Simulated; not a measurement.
# AlN: single points about a listed cell

How do energy, forces, pressure and gap of AlN change under random distortions, further strains and shifts, swapped elements, distortions that keep the symmetry? Each case is one self-consistent run.

Method: DFT PBE, scalar-relativistic, plane waves, PAW.

## 1. The starting structure

The structure is hexagonal, space group P6_3/mmc (No. 194). Conventional cell: a = 3.312 Å, b = 3.312 Å, c = 4.188 Å, α = 90.00°, β = 90.00°, γ = 120.00°. Al (site symmetry -6m2) has 5 N at 1.91 to 2.09 Å as nearest neighbours. Around N (site symmetry -6m2) lie 5 Al at 1.91 to 2.09 Å.

Coordinates:

```cif
data_structure
_symmetry_space_group_name_H-M 'P 1'
_symmetry_Int_Tables_number 1
_cell_length_a 3.3121
_cell_length_b 3.3121
_cell_length_c 4.1876
_cell_angle_alpha 90.000
_cell_angle_beta 90.000
_cell_angle_gamma 120.000
_cell_volume 39.78
loop_
_atom_site_label
_atom_site_type_symbol
_atom_site_fract_x
_atom_site_fract_y
_atom_site_fract_z
_atom_site_occupancy
Al1 Al 0.33333 0.66667 0.75000 1
Al2 Al 0.66667 0.33333 0.25000 1
N1 N 0.33333 0.66667 0.25000 1
N2 N 0.66667 0.33333 0.75000 1
```

The structure comes from the Materials Project (structure only).

## 2. A distortion that keeps the symmetry

What differs from the listed cell: strain xx, yy, zz, yz, xz, xy = +6.0, +6.0, +0.0, +0.0, +0.0, +0.0 %.

input.yaml

```yaml
crystal:
  lattice:
    - [3.5096503246, 0.0, 0.0]
    - [-1.7548251623, 3.0394463396, 0.0]
    - [0.0, 0.0, 4.1860554773]
  atoms:
    - { symbol: Al, position: [0.33333333, 0.66666667, 0.75] }
    - { symbol: Al, position: [0.66666667, 0.33333333, 0.25] }
    - { symbol: "N", position: [0.33333333, 0.66666667, 0.25] }
    - { symbol: "N", position: [0.66666667, 0.33333333, 0.75] }
basis:
  ecutwfc: 420
kpoints:
  mp_grid: { grid: [9, 9, 6] }
hamiltonian:
  xc: pbe
scf:
  occupations: { method: gaussian, width: 0.02 }
output:
  forces: true
  stress: true
  eigenvalues: true
  populations: true
```

Output, shortened:

```text
Warning: RAYON_NUM_THREADS=1 ignored (pool sized by the plan → 1); use --threads N
[...]
Pseudopotentials: kind: paw
Pseudopotential: Al, paw, valence charge 3, recommended cutoff 420 eV (normal), Al.paw
Pseudopotential: N, paw, valence charge 5, recommended cutoff 420 eV (normal), N.paw
Functional definition: PBE
[...]
Crystal: 4 atoms, lattice volume = 44.654 Å³
Basis set: ecut = 420 eV, 859 PW (Γ), exchange–correlation on 48×48×60 points (8 copies of the dense FFT grid, shifted against one another)
Bands: 12, of which v1, the nominal top of the filled ones, is band 8 counted from 1 (7 counted from 0)
Symmetry: 24 space group operations
Space group: P63/mmc (ITA 194), of the structure as read, at distance tolerance 3.5e-5 Å
k-points: 48 of 486
[...]
SCF iter   1: F=—  HF=-1847.680458 eV  |F-HF|=—  |Δ(HF+E_count)|=         —  Δρ=1.79e-3  dr2=1.01e-3  ethr=1.77e-3  ⟨swp⟩=6.2  Hψ=3781  notcnv=0
[...]
SCF iter   6: F=-1847.680472 eV  HF=-1847.680472 eV  |F-HF|=7.73e-12  |Δ(HF+E_count)|=  2.16e-10  Δρ=2.41e-7  dr2=2.06e-11  ethr=4.73e-12  ⟨swp⟩=1.2  Hψ=1817  notcnv=0
[...]
SCF converged after 6 iterations
Free energy (F): -1847.680472 eV
[...]
E sigma→0 (E₀):  -1847.680472 eV
Fermi energy:    8.673677 eV
[...]
--- Forces (eV/Å), atoms counted from 1 ---
  atom   1  Al     0.00000000    -0.00000000    -0.00000000
  atom   2  Al     0.00000000     0.00000000     0.00000000
  atom   3  N     -0.00000000     0.00000000     0.00000000
  atom   4  N      0.00000000    -0.00000000    -0.00000000
[...]
--- Stress (GPa, compression-positive) ---
      -21.756325       0.000000       0.000000
        0.000000     -21.756325       0.000000
        0.000000       0.000000     -13.870165
  P = ⅓ Tr σ = -19.1276 GPa (-191.276 kbar)
--- Band table (eV; the first three rows and the last of 48) ---
  k-point 0: bands = ["-8.3159", "-4.9925", "1.5352", "4.5167", "4.5167", "6.3371", "6.3371", "7.3588", "9.9885", "10.9519", "15.0031", "15.0031"]
[...]
--- Löwdin populations: 4 sites ---
  site symbol       q [e]
     0     Al      1.9235
     1     Al      1.9235
     2      N      6.0011
     3      N      6.0011
  spilling = 0.009427 (of n_electrons = 16.000000)
```

Wall time 6.7 s (1 thread of an Arm CPU, shared host); peak memory 0.31 GiB.

By site:

| atom | Löwdin electrons |
| --- | --- |
| Al1 | 1.92 |
| Al2 | 1.92 |
| N3 | 6.00 |
| N4 | 6.00 |

The Löwdin counts miss 0.15 of the 16 electrons, which the atomic orbitals do not span, so they are no charges.

## 3. Substitution of an element, cell strained: N → P, first probe

The change: P takes all sites of N, and lengths are scaled by 1.113 as a first guess of the size; strain xx, yy, zz, yz, xz, xy = +3.3, +3.3, +3.3, +0.0, +0.0, +0.0 %.

input.yaml

```yaml
crystal:
  lattice:
    - [3.8075039251, 0.0, 0.0]
    - [-1.9037519626, 3.2973951242, 0.0]
    - [0.0, 0.0, 4.8138905166]
  atoms:
    - { symbol: Al, position: [0.33333333, 0.66666667, 0.75] }
    - { symbol: Al, position: [0.66666667, 0.33333333, 0.25] }
    - { symbol: P, position: [0.33333333, 0.66666667, 0.25] }
    - { symbol: P, position: [0.66666667, 0.33333333, 0.75] }
basis:
  ecutwfc: 420
kpoints:
  mp_grid: { grid: [6, 6, 4] }
hamiltonian:
  xc: pbe
scf:
  occupations: { method: gaussian, width: 0.1 }
output:
  forces: true
  stress: true
  eigenvalues: true
```

Output, shortened:

```text
[...]
SCF converged after 6 iterations
Free energy (F): -2586.007951 eV
[...]
E sigma→0 (E₀):  -2586.005577 eV
Entropy (-TS):   -0.004748 eV (-1.187 meV/atom)
Fermi energy:    9.018371 eV
[...]
--- Forces (eV/Å), atoms counted from 1 ---
  atom   1  Al    -0.00000000     0.00000000     0.00000000
  atom   2  Al     0.00000000    -0.00000000    -0.00000000
  atom   3  P      0.00000000    -0.00000000    -0.00000000
  atom   4  P     -0.00000000     0.00000000     0.00000000
[...]
--- Stress (GPa, compression-positive) ---
       36.781056       0.000000       0.000000
        0.000000      36.781056      -0.000000
        0.000000      -0.000000      38.414467
  P = ⅓ Tr σ = 37.3255 GPa (373.255 kbar)
--- Band table (eV; the first three rows and the last of 21) ---
  k-point 0: bands = ["-5.2199", "-0.8395", "2.0239", "5.6114", "5.6114", "8.1458", "8.1458", "8.6917", "9.9887", "11.8310", "11.8310", "13.8308"]
[...]
```

Run time: 3.1 s. Hardware: 1 thread of an Arm CPU, shared host; peak memory 0.3 GiB.

## 4. Substitution of an element, cell strained: N → P

input.yaml, as its differences from that of step 3:

```diff
@@ -13,3 +13,3 @@
 kpoints:
-  mp_grid: { grid: [6, 6, 4] }
+  mp_grid: { grid: [12, 12, 10] }
 hamiltonian:
```

Output, shortened:

```text
Warning: RAYON_NUM_THREADS=1 ignored (pool sized by the plan → 1); use --threads N
[...]
[... 2 set-up lines as earlier in the session ...]
Pseudopotential: P, paw, valence charge 5, recommended cutoff 420 eV (normal), P.paw
[... 1 set-up line as earlier in the session ...]
[...]
Crystal: 4 atoms, lattice volume = 60.438 Å³
Basis set: ecut = 420 eV, 1193 PW (Γ), exchange–correlation on 54×54×72 points (8 copies of the dense FFT grid, shifted against one another)
Bands: 12, of which v1, the nominal top of the filled ones, is band 8 counted from 1 (7 counted from 0)
[... 1 set-up line as earlier in the session ...]
Space group: P63/mmc (ITA 194), of the structure as read, at distance tolerance 3.9e-5 Å
k-points: 114 of 1440
[...]
SCF iter   1: F=—  HF=-2585.995170 eV  |F-HF|=—  |Δ(HF+E_count)|=         —  Δρ=3.57e-3  dr2=8.59e-3  ethr=1.77e-3  ⟨swp⟩=7.2  Hψ=10756  notcnv=0
[...]
SCF iter   6: F=-2585.993369 eV  HF=-2585.993369 eV  |F-HF|=7.01e-10  |Δ(HF+E_count)|=   4.57e-9  Δρ=2.42e-6  dr2=3.11e-9  ethr=2.18e-10  ⟨swp⟩=3.2  Hψ=6934  notcnv=0
[...]
SCF converged after 6 iterations
Free energy (F): -2585.993369 eV
[...]
E sigma→0 (E₀):  -2585.991095 eV
Entropy (-TS):   -0.004549 eV (-1.137 meV/atom)
Fermi energy:    9.119985 eV
[...]
--- Forces (eV/Å), atoms counted from 1 ---
  atom   1  Al    -0.00000000     0.00000000     0.00000000
  atom   2  Al     0.00000000    -0.00000000    -0.00000000
  atom   3  P      0.00000000    -0.00000000    -0.00000000
  atom   4  P     -0.00000000     0.00000000     0.00000000
[...]
--- Stress (GPa, compression-positive) ---
       36.002049       0.000000       0.000000
        0.000000      36.002049      -0.000000
        0.000000      -0.000000      39.746897
  P = ⅓ Tr σ = 37.2503 GPa (372.503 kbar)
--- Band table (eV; the first three rows and the last of 114) ---
  k-point 0: bands = ["-5.2182", "-0.8344", "2.0210", "5.6146", "5.6146", "8.1516", "8.1516", "8.6877", "9.9855", "11.8330", "11.8330", "13.8338"]
[...]
```

Wall time 12 s (1 thread of an Arm CPU, shared host); peak memory 0.36 GiB.

## 5. A change within a subgroup

The change: strain xx, yy, zz, yz, xz, xy = +0.0, +0.0, -1.5, +0.0, +0.0, +0.0 %; atoms moved by 0.10 Å root mean square, at most 0.10 Å.

input.yaml

```yaml
crystal:
  lattice:
    - [3.3110889859, 0.0, 0.0]
    - [-1.655544493, 2.867487176, 0.0]
    - [0.0, 0.0, 4.1234514105]
  atoms:
    - { symbol: Al, position: [0.33333333, 0.66666667, 0.7261197623] }
    - { symbol: Al, position: [0.66666667, 0.33333333, 0.2261197623] }
    - { symbol: "N", position: [0.33333333, 0.66666667, 0.2738802377] }
    - { symbol: "N", position: [0.66666667, 0.33333333, 0.7738802377] }
basis:
  ecutwfc: 420
kpoints:
  mp_grid: { grid: [9, 9, 6] }
hamiltonian:
  xc: pbe
scf:
  occupations: { method: gaussian, width: 0.02 }
output:
  forces: true
  stress: true
  eigenvalues: true
```

Output, shortened:

```text
Warning: RAYON_NUM_THREADS=1 ignored (pool sized by the plan → 1); use --threads N
[...]
[... 4 set-up lines as earlier in the session ...]
[...]
Crystal: 4 atoms, lattice volume = 39.150 Å³
Basis set: ecut = 420 eV, 769 PW (Γ), exchange–correlation on 48×48×60 points (8 copies of the dense FFT grid, shifted against one another)
Bands: 12, of which v1, the nominal top of the filled ones, is band 8 counted from 1 (7 counted from 0)
Symmetry: 12 space group operations
Space group: P63mc (ITA 186), of the structure as read, at distance tolerance 3.4e-5 Å
k-points: 48 of 486 (time reversal used)
[...]
SCF iter   1: F=—  HF=-1847.888276 eV  |F-HF|=—  |Δ(HF+E_count)|=         —  Δρ=2.09e-3  dr2=1.18e-3  ethr=1.77e-3  ⟨swp⟩=6.3  Hψ=3905  notcnv=0
[...]
SCF iter   6: F=-1847.888427 eV  HF=-1847.888427 eV  |F-HF|=4.37e-9  |Δ(HF+E_count)|=   3.58e-7  Δρ=4.53e-6  dr2=3.55e-9  ethr=6.25e-10  ⟨swp⟩=5.0  Hψ=2833  notcnv=0
[...]
SCF converged after 6 iterations
Free energy (F): -1847.888427 eV
[...]
E sigma→0 (E₀):  -1847.888427 eV
Fermi energy:    10.713269 eV
[...]
--- Forces (eV/Å), atoms counted from 1 ---
  atom   1  Al    -0.00000000     0.00000000     1.00880354
  atom   2  Al    -0.00000000    -0.00000000     1.00880354
  atom   3  N      0.00000000     0.00000000    -1.00883265
  atom   4  N     -0.00000000     0.00000000    -1.00883265
[...]
--- Stress (GPa, compression-positive) ---
        0.253592      -0.000000       0.000000
       -0.000000       0.253592      -0.000000
        0.000000      -0.000000      21.998302
  P = ⅓ Tr σ = 7.5018 GPa (75.018 kbar)
--- Band table (eV; the first three rows and the last of 48) ---
  k-point 0: bands = ["-7.7315", "-4.0224", "2.3141", "5.8468", "5.8468", "7.5727", "7.5727", "8.9215", "12.5051", "13.5877", "17.4478", "17.4478"]
[...]
```

Wall time 6.3 s (1 thread of an Arm CPU, shared host); peak memory 0.3 GiB.

## 6. Random moves and strain, cell strained

The change: strain xx, yy, zz, yz, xz, xy = +5.0, +0.6, +0.3, +0.9, +0.3, -1.7 %; atoms moved by 0.10 Å root mean square, at most 0.12 Å.

input.yaml

```yaml
crystal:
  lattice:
    - [3.4767278942, -0.0569352696, 0.0108637396]
    - [-1.7876713369, 2.9144845222, 0.0207850902]
    - [0.0137352066, 0.0382743258, 4.2011725798]
  atoms:
    - { symbol: Al, position: [0.346973732, 0.6752464367, 0.7733787527] }
    - { symbol: Al, position: [0.6823768048, 0.3552551394, 0.2409852103] }
    - { symbol: "N", position: [0.2945195181, 0.6565668797, 0.2462245344] }
    - { symbol: "N", position: [0.676128669, 0.3129350306, 0.7394115026] }
basis:
  ecutwfc: 420
kpoints:
  mp_grid: { grid: [9, 9, 6] }
hamiltonian:
  xc: pbe
scf:
  occupations: { method: gaussian, width: 0.02 }
output:
  forces: true
  stress: true
  eigenvalues: true
```

Output, shortened:

```text
Warning: RAYON_NUM_THREADS=1 ignored (pool sized by the plan → 1); use --threads N
[...]
[... 4 set-up lines as earlier in the session ...]
[...]
Crystal: 4 atoms, lattice volume = 42.138 Å³
Basis set: ecut = 420 eV, 807 PW (Γ), exchange–correlation on 48×48×60 points (8 copies of the dense FFT grid, shifted against one another)
Bands: 12, of which v1, the nominal top of the filled ones, is band 8 counted from 1 (7 counted from 0)
Symmetry: 1 space group operations
Space group: P1 (ITA 1), of the structure as read, at distance tolerance 3.5e-5 Å
k-points: 244 of 486 (time reversal used)
[...]
SCF iter   1: F=—  HF=-1847.484773 eV  |F-HF|=—  |Δ(HF+E_count)|=         —  Δρ=2.04e-3  dr2=1.48e-3  ethr=1.77e-3  ⟨swp⟩=6.4  Hψ=19877  notcnv=0
[...]
SCF iter   6: F=-1847.485157 eV  HF=-1847.485157 eV  |F-HF|=4.63e-10  |Δ(HF+E_count)|=   3.40e-8  Δρ=8.90e-7  dr2=2.17e-10  ethr=1.29e-10  ⟨swp⟩=1.9  Hψ=9979  notcnv=0
[...]
SCF converged after 6 iterations
Free energy (F): -1847.485157 eV
[...]
E sigma→0 (E₀):  -1847.485157 eV
Fermi energy:    9.576111 eV
[...]
--- Forces (eV/Å), atoms counted from 1 ---
  atom   1  Al    -0.09811854    -1.34000148    -1.07703549
  atom   2  Al    -1.75768748    -1.38300741     0.85156472
  atom   3  N      2.75297791     0.96447439    -0.28701972
  atom   4  N     -0.89716242     1.75854207     0.51249843
[...]
--- Stress (GPa, compression-positive) ---
      -11.786268      11.035028      -1.110932
       11.035093      -2.230388      -3.789338
       -1.110909      -3.789286      -4.594742
  P = ⅓ Tr σ = -6.2038 GPa (-62.038 kbar)
--- Band table (eV; the first three rows and the last of 244) ---
  k-point 0: bands = ["-8.0863", "-4.6299", "1.8251", "4.8706", "5.3619", "6.5342", "7.0215", "8.2424", "10.9098", "12.1935", "15.9450", "16.4126"]
[...]
```

It took 27 s on 1 thread of an Arm CPU, shared host; peak memory 0.42 GiB.

## 7. A change within the space group

What differs from the listed cell: strain xx, yy, zz, yz, xz, xy = -3.5, -3.5, +2.5, +0.0, +0.0, +0.0 %.

input.yaml

```yaml
crystal:
  lattice:
    - [3.1972515679, 0.0, 0.0]
    - [-1.5986257839, 2.7689010801, 0.0]
    - [0.0, 0.0, 4.2935920952]
  atoms:
    - { symbol: Al, position: [0.33333333, 0.66666667, 0.75] }
    - { symbol: Al, position: [0.66666667, 0.33333333, 0.25] }
    - { symbol: "N", position: [0.33333333, 0.66666667, 0.25] }
    - { symbol: "N", position: [0.66666667, 0.33333333, 0.75] }
basis:
  ecutwfc: 420
kpoints:
  mp_grid: { grid: [9, 9, 6] }
hamiltonian:
  xc: pbe
scf:
  occupations: { method: gaussian, width: 0.02 }
output:
  forces: true
  stress: true
  eigenvalues: true
```

Output, shortened:

```text
Warning: RAYON_NUM_THREADS=1 ignored (pool sized by the plan → 1); use --threads N
[...]
[... 4 set-up lines as earlier in the session ...]
[...]
Crystal: 4 atoms, lattice volume = 38.011 Å³
Basis set: ecut = 420 eV, 735 PW (Γ), exchange–correlation on 48×48×60 points (8 copies of the dense FFT grid, shifted against one another)
Bands: 12, of which v1, the nominal top of the filled ones, is band 8 counted from 1 (7 counted from 0)
[... 1 set-up line as earlier in the session ...]
Space group: P63/mmc (ITA 194), of the structure as read, at distance tolerance 3.4e-5 Å
k-points: 48 of 486
[...]
SCF iter   1: F=—  HF=-1847.906665 eV  |F-HF|=—  |Δ(HF+E_count)|=         —  Δρ=2.63e-3  dr2=2.09e-3  ethr=1.77e-3  ⟨swp⟩=6.4  Hψ=3973  notcnv=0
[...]
SCF iter   6: F=-1847.906151 eV  HF=-1847.906151 eV  |F-HF|=2.27e-11  |Δ(HF+E_count)|=   6.99e-9  Δρ=5.47e-7  dr2=9.42e-11  ethr=4.36e-11  ⟨swp⟩=1.5  Hψ=1770  notcnv=0
[...]
SCF converged after 6 iterations
Free energy (F): -1847.906151 eV
[...]
E sigma→0 (E₀):  -1847.906151 eV
Fermi energy:    11.502931 eV
[...]
--- Forces (eV/Å), atoms counted from 1 ---
  atom   1  Al     0.00000000     0.00000000     0.00000000
  atom   2  Al    -0.00000000    -0.00000000     0.00000000
  atom   3  N     -0.00000000     0.00000000     0.00000000
  atom   4  N      0.00000000     0.00000000     0.00000000
[...]
--- Stress (GPa, compression-positive) ---
       19.357602       0.000000      -0.000000
       -0.000000      19.357602       0.000000
       -0.000000       0.000000       3.001682
  P = ⅓ Tr σ = 13.9056 GPa (139.056 kbar)
--- Band table (eV; the first three rows and the last of 48) ---
  k-point 0: bands = ["-7.5299", "-4.0451", "2.3351", "6.3685", "6.3685", "7.7631", "7.7631", "9.7630", "13.2429", "14.6981", "18.4867", "18.4867"]
[...]
```

Wall time 3.5 s (1 thread of an Arm CPU, shared host); peak memory 0.29 GiB.

## 8. A change within a subgroup

What differs from the listed cell: strain xx, yy, zz, yz, xz, xy = -0.8, -2.9, -4.6, +0.0, -0.1, +1.9 %; atoms moved by 0.06 Å root mean square, at most 0.08 Å.

input.yaml

```yaml
crystal:
  lattice:
    - [3.2868111775, 0.0622677759, -0.0019872694]
    - [-1.589480113, 2.7530556382, -1.0297e-05]
    - [-0.0025125378, -0.001465647, 3.9952282314]
  atoms:
    - { symbol: Al, position: [0.3378381684, 0.6636406335, 0.7548379362] }
    - { symbol: Al, position: [0.6621618316, 0.3258024552, 0.2451620638] }
    - { symbol: "N", position: [0.3071135148, 0.6588352181, 0.254499449] }
    - { symbol: "N", position: [0.6928864852, 0.3517216932, 0.745500551] }
basis:
  ecutwfc: 420
kpoints:
  mp_grid: { grid: [9, 9, 6] }
hamiltonian:
  xc: pbe
scf:
  occupations: { method: gaussian, width: 0.02 }
output:
  forces: true
  stress: true
  eigenvalues: true
```

Output, shortened:

```text
Warning: 1 symmetry operations that the atoms keep within the bar at which the run's group was sought (crystal.symmetry.tolerance 1.0e-5, or twice it) were not taken beside the 1 unitary ones that the detection took (of a slab, those that keep its plane). If the more symmetric cell is [...]
Warning: RAYON_NUM_THREADS=1 ignored (pool sized by the plan → 1); use --threads N
[...]
[... 4 set-up lines as earlier in the session ...]
[...]
Crystal: 4 atoms, lattice volume = 36.547 Å³
Basis set: ecut = 420 eV, 737 PW (Γ), exchange–correlation on 48×48×54 points (8 copies of the dense FFT grid, shifted against one another)
Bands: 12, of which v1, the nominal top of the filled ones, is band 8 counted from 1 (7 counted from 0)
[... 1 set-up line as earlier in the session ...]
Space group: P1 (ITA 1), of the structure as read, at distance tolerance 3.3e-5 Å
k-points: 244 of 486 (time reversal used)
[...]
SCF iter   1: F=—  HF=-1847.754092 eV  |F-HF|=—  |Δ(HF+E_count)|=         —  Δρ=2.27e-3  dr2=1.22e-3  ethr=1.77e-3  ⟨swp⟩=6.4  Hψ=20388  notcnv=0
[...]
SCF iter   6: F=-1847.754715 eV  HF=-1847.754715 eV  |F-HF|=1.26e-9  |Δ(HF+E_count)|=   2.78e-8  Δρ=2.23e-6  dr2=2.23e-9  ethr=2.21e-10  ⟨swp⟩=2.1  Hψ=10179  notcnv=0
[...]
SCF converged after 6 iterations
Free energy (F): -1847.754715 eV
[...]
E sigma→0 (E₀):  -1847.754715 eV
Fermi energy:    11.923353 eV
[...]
--- Forces (eV/Å), atoms counted from 1 ---
  atom   1  Al    -0.19524407     0.48339225    -0.38247660
  atom   2  Al    -0.32102935     0.41083333     0.38247627
  atom   3  N      1.06980943     0.02148158    -0.46851368
  atom   4  N     -0.55354595    -0.91568783     0.46851436
[...]
--- Stress (GPa, compression-positive) ---
       19.364830       0.457375       0.638278
        0.457331      18.837333       0.370030
        0.638282       0.370037      23.399174
  P = ⅓ Tr σ = 20.5338 GPa (205.338 kbar)
--- Band table (eV; the first three rows and the last of 244) ---
  k-point 0: bands = ["-7.3823", "-3.1916", "2.7682", "6.1051", "6.8661", "8.3439", "8.3977", "9.9649", "13.8819", "14.9301", "18.0463", "19.4819"]
[...]
```

Run time: 22 s. Hardware: 1 thread of an Arm CPU, shared host; peak memory 0.4 GiB.

## 9. All points side by side

```
step                                              case  energy (meV/atom)  pressure (GPa)  largest force (eV/Å)  gap on the mesh (eV)
   2              a distortion that keeps the symmetry               +0.0           -19.1                  0.00                  2.63
   4  substitution of an element, cell strained: N → P                n/a            37.3                  0.00                  0.00
   5                        a change within a subgroup              -52.0             7.5                  1.01                  3.58
   6            random moves and strain, cell strained              +48.8            -6.2                  2.93                  2.67
   7                   a change within the space group              -56.4            13.9                  0.00                  3.48
   8                        a change within a subgroup              -18.6            20.5                  1.17                  3.92
```

Energies are counted from step 2, with the smearing taken to zero. Other atoms or functionals have another zero of energy (n/a). A gap of 0.00 means none on the mesh at this level.

**Reading.** Among the distorted cells of the listed formula and level the largest force, 2.93 eV/Å, acts on N3 in step 6. Among the distorted cells of the listed formula and level the gap runs from 2.63 eV to 3.92 eV.

The gaps are Kohn-Sham values of a semilocal functional, not quasiparticle or optical gaps. Such gaps usually fall short of the measured ones.
